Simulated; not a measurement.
# SiAs+ (singlet): correlated methods under varied settings at distance Si1–As2 = 3.224 Å

Aim: run SiAs+ (singlet) at one geometry under a spread of methods and options, and see what each costs and gives.

Method: the settings change from run to run; program: unnamed code, Gaussian basis.

26 further runs of the same task are left out: 3 for a known fault of the program, 19 that didn't finish, 4 set aside as unsound or not needed.

## 1. What is computed

The geometry derives from a PBE0/def2-TZVP stationary point (not a proven minimum). One bond is set to the value named and the two fragments are kept rigid. No spin-orbit coupling is included. The filled d shell of As may be among the frozen orbitals whatever the setting's name suggests; the logs give the count.

2 atoms, charge 1, spin multiplicity 1.

Atoms are counted from 1 here; the program's logs count them from 0.

No contacts short enough for the rule that draws bonds.

As a file:

```
Si    0.0000    0.0000    0.0000
As    0.0000    0.0000    3.2240
```

## 2. CASCI(4,2)/cc-pVDZ

The input, in.yaml:

```yaml
crystal:
  periodic: [false, false, false]
  atoms:
    - {symbol: Si, position_ang: [0.000000, 0.000000, 0.000000]}
    - {symbol: As, position_ang: [0.000000, 0.000000, 3.224000]}
basis:
  gaussian: {orbitals: cc-pVDZ}
total_charge: 1
correlation: {active_space: {window: {electrons: 4, orbitals: 2}, fixed_orbitals: true}}
```

The run is started by

```sh
$ dft run in.yaml --threads 1 --pin off --events-out ev --progress --plain --max-ram 2393MiB
```

The log of the run:

```text
Functional definition: HF
  name "HF"
  cite "Fock, Z. Phys. 61, 126 (1930) doi:10.1007/BF01340294"
  parent pbe
  exchange = exact_x
  correlation = 0
514 factors; integrals over basis functions are off by at most 9.1e-4 eV
mean field evaluation 1: about -68641.8886 eV, gradient 1.9e1 eV
mean field evaluation 2: about -68641.8892 eV, gradient 1.9e1 eV
mean field evaluation 4: about -68644.5851 eV, gradient 2.5e0 eV
mean field evaluation 8: about -68644.9013 eV, gradient 1.1e0 eV
mean field evaluation 16: about -68644.9156 eV, gradient 1.9e-6 eV
mean field evaluation 32: about -68644.8451 eV, gradient 2.3e0 eV
mean field evaluation 64: about -68642.7597 eV, gradient 1.4e0 eV
mean field evaluation 96: about -68644.9175 eV, gradient 2.8e-1 eV
mean field -68644.91563015 eV, -2522.6541202131 hartree, gradient 1.9e-6 eV, S^2 0.000000; 7 other end points of the search recorded, 0 dependent functions left out
reference -68644.91563015 eV, -2522.6541202131 hartree; 23, 23 occupied and 22, 22 virtual orbitals, 514 factors
state -68644.91563015 eV, -2522.6541202131 hartree
Total energy: -68644.91563015 eV, -2522.6541202131 hartree
```

It took 1.2 s on 1 thread of Arm Neoverse V2, shared host.

From the report: 1 determinant; active occupations 2.00, 2.00. With so small a space the active step adds no correlation: the energy is the mean field's.

## 3. MP2 on UHF/cc-pVDZ

Changes to in.yaml since step 2:

```diff
@@ -8,2 +8,5 @@
 total_charge: 1
-correlation: {active_space: {window: {electrons: 4, orbitals: 2}, fixed_orbitals: true}}
+magnetization: {spin_polarized: true, initial_magnetization: 0}
+hamiltonian: {pseudopotentials: {relativity: none}}
+correlation: {method: mp2, electrons: outside_noble_gas}
+scf: {lower_state_search: full}
```

Launched as before.

The log of the run:

```text
Functional definition: HF
  name "HF"
  cite "Fock, Z. Phys. 61, 126 (1930) doi:10.1007/BF01340294"
  parent pbe
  exchange = exact_x
  correlation = 0
514 factors; integrals over basis functions are off by at most 9.1e-4 eV
mean field evaluation 1: about -68641.8886 eV, gradient 1.3e1 eV
mean field evaluation 2: about -68641.8892 eV, gradient 1.3e1 eV
mean field evaluation 4: about -68644.5851 eV, gradient 1.8e0 eV
mean field evaluation 8: about -68644.9013 eV, gradient 7.8e-1 eV
mean field evaluation 16: about -68645.1533 eV, gradient 1.5e0 eV
mean field evaluation 32: about -68646.7975 eV, gradient 2.7e-1 eV
mean field evaluation 64: about -68645.5293 eV, gradient 3.2e-1 eV
mean field evaluation 96: about -68645.4346 eV, gradient 9.8e-5 eV
mean field evaluation 128: about -68645.7221 eV, gradient 1.8e0 eV
mean field evaluation 160: about -68646.6858 eV, gradient 7.1e-2 eV
mean field evaluation 192: about -68647.0825 eV, gradient 3.0e-5 eV
mean field evaluation 224: about -68646.7054 eV, gradient 4.3e-1 eV
mean field evaluation 256: about -68646.4422 eV, gradient 1.8e-6 eV
mean field evaluation 288: about -68647.0570 eV, gradient 1.2e0 eV
mean field evaluation 320: about -68646.7291 eV, gradient 9.7e-1 eV
mean field evaluation 352: about -68646.4330 eV, gradient 2.9e-1 eV
mean field evaluation 384: about -68646.8130 eV, gradient 3.9e-6 eV
mean field evaluation 416: about -68646.4340 eV, gradient 3.8e-1 eV
mean field evaluation 448: about -68646.9259 eV, gradient 1.2e0 eV
mean field evaluation 480: about -68646.3265 eV, gradient 2.3e0 eV
mean field evaluation 512: about -68647.0825 eV, gradient 1.5e-6 eV
mean field -68647.08250224 eV, -2522.7337512936 hartree, gradient 1.5e-6 eV, S^2 2.033934; 32 other end points of the search recorded, 0 dependent functions left out
19 core orbitals not correlated: weight in the atoms' cores, before any rotation towards them, 1.000 or more for the frozen orbitals, at most 0.000 for the correlated occupied ones
reference -68647.08250224 eV, -2522.7337512936 hartree; 4, 4 occupied and 22, 22 virtual orbitals, 514 factors
second order -2.44821377 eV of doubles, -0.00000000 eV of singles
Total energy: -68649.53071602 eV, -2522.8237214904 hartree
```

Wall time 10 s (1 thread of Arm Neoverse V2, shared host).

From the report: ⟨S²⟩ of the determinant 2.034 (pure singlet: 0.00). The determinant is far from a pure spin state, so its energy mixes those of several spin states (harmless only where they are near-degenerate, as at dissociation).

## 4. CASSCF(2,9)/cc-pVDZ

The input, in.yaml:

```yaml
crystal:
  periodic: [false, false, false]
  atoms:
    - {symbol: Si, position_ang: [0.000000, 0.000000, 0.000000]}
    - {symbol: As, position_ang: [0.000000, 0.000000, 3.224000]}
basis:
  gaussian: {orbitals: cc-pVDZ}
total_charge: 1
correlation: {active_space: {window: {electrons: 2, orbitals: 9}}}
```

Launched as before.

The log of the run:

```text
Functional definition: HF
  name "HF"
  cite "Fock, Z. Phys. 61, 126 (1930) doi:10.1007/BF01340294"
  parent pbe
  exchange = exact_x
  correlation = 0
514 factors; integrals over basis functions are off by at most 9.1e-4 eV
mean field evaluation 1: about -68641.8886 eV, gradient 1.9e1 eV
mean field evaluation 2: about -68641.8892 eV, gradient 1.9e1 eV
mean field evaluation 4: about -68644.5851 eV, gradient 2.5e0 eV
mean field evaluation 8: about -68644.9013 eV, gradient 1.1e0 eV
mean field evaluation 16: about -68644.9156 eV, gradient 1.9e-6 eV
mean field evaluation 32: about -68644.8451 eV, gradient 2.3e0 eV
mean field evaluation 64: about -68642.7597 eV, gradient 1.4e0 eV
mean field evaluation 96: about -68644.9175 eV, gradient 2.8e-1 eV
mean field -68644.91563015 eV, -2522.6541202131 hartree, gradient 1.9e-6 eV, S^2 0.000000; 7 other end points of the search recorded, 0 dependent functions left out
reference -68644.91563015 eV, -2522.6541202131 hartree; 23, 23 occupied and 22, 22 virtual orbitals, 514 factors
state -68645.85933610 eV, -2522.6888007672 hartree
Total energy: -68645.85933610 eV, -2522.6888007672 hartree
```

Run time: 14 s. Hardware: 1 thread of Arm Neoverse V2, shared host.

From the report: 81 determinants; active occupations 1.81, 0.17, 0.01, 0.00, 0.00, 0.00, 0.00, 0.00, 0.00.

## 5. CISD/cc-pVDZ

Changes to in.yaml since step 4:

```diff
@@ -8,2 +8,2 @@
 total_charge: 1
-correlation: {active_space: {window: {electrons: 2, orbitals: 9}}}
+correlation: {active_space: {ras: {orbitals: [23, 0, 22], electrons: 46, max_holes: 2, max_particles: 2}, fixed_orbitals: true}}
```

Same command.

The log of the run:

```text
Functional definition: HF
  name "HF"
  cite "Fock, Z. Phys. 61, 126 (1930) doi:10.1007/BF01340294"
  parent pbe
  exchange = exact_x
  correlation = 0
514 factors; integrals over basis functions are off by at most 9.1e-4 eV
mean field evaluation 1: about -68641.8886 eV, gradient 1.9e1 eV
mean field evaluation 2: about -68641.8892 eV, gradient 1.9e1 eV
mean field evaluation 4: about -68644.5851 eV, gradient 2.5e0 eV
mean field evaluation 8: about -68644.9013 eV, gradient 1.1e0 eV
mean field evaluation 16: about -68644.9156 eV, gradient 1.9e-6 eV
mean field evaluation 32: about -68644.8451 eV, gradient 2.3e0 eV
mean field evaluation 64: about -68642.7597 eV, gradient 1.4e0 eV
mean field evaluation 96: about -68644.9175 eV, gradient 2.8e-1 eV
mean field -68644.91563015 eV, -2522.6541202131 hartree, gradient 1.9e-6 eV, S^2 0.000000; 7 other end points of the search recorded, 0 dependent functions left out
reference -68644.91563015 eV, -2522.6541202131 hartree; 23, 23 occupied and 22, 22 virtual orbitals, 514 factors
state -68649.94199616 eV, -2522.8388357570 hartree
Total energy: -68649.94199616 eV, -2522.8388357570 hartree
```

It took 48 s on 1 thread of Arm Neoverse V2, shared host; peak memory 0.32 GiB.

From the report: 97,789 determinants.

## 6. The runs in one table

| level | correlated | functions | energy (eV) | time |
| --- | --- | --- | --- | --- |
| CASCI(4,2)/cc-pVDZ |  | 45 | -68644.9156 | 1.2 s |
| MP2 on UHF/cc-pVDZ | outside noble gas | 45 | -68649.5307 | 10 s |
| CASSCF(2,9)/cc-pVDZ |  | 45 | -68645.8593 | 14 s |
| CISD/cc-pVDZ | all | 45 | -68649.9420 | 48 s |

## 7. Summary of results

| quantity | value |
| --- | --- |
| runs | 4 |
| quickest | CASCI(4,2)/cc-pVDZ, 1.2 s |
| slowest | CISD/cc-pVDZ, 48 s |

In words: Total energies in different bases, with other cores or another treatment of relativity can't be set against each other. CISD/cc-pVDZ took 39 times as long as CASCI(4,2)/cc-pVDZ; the jobs differ in more than the method.
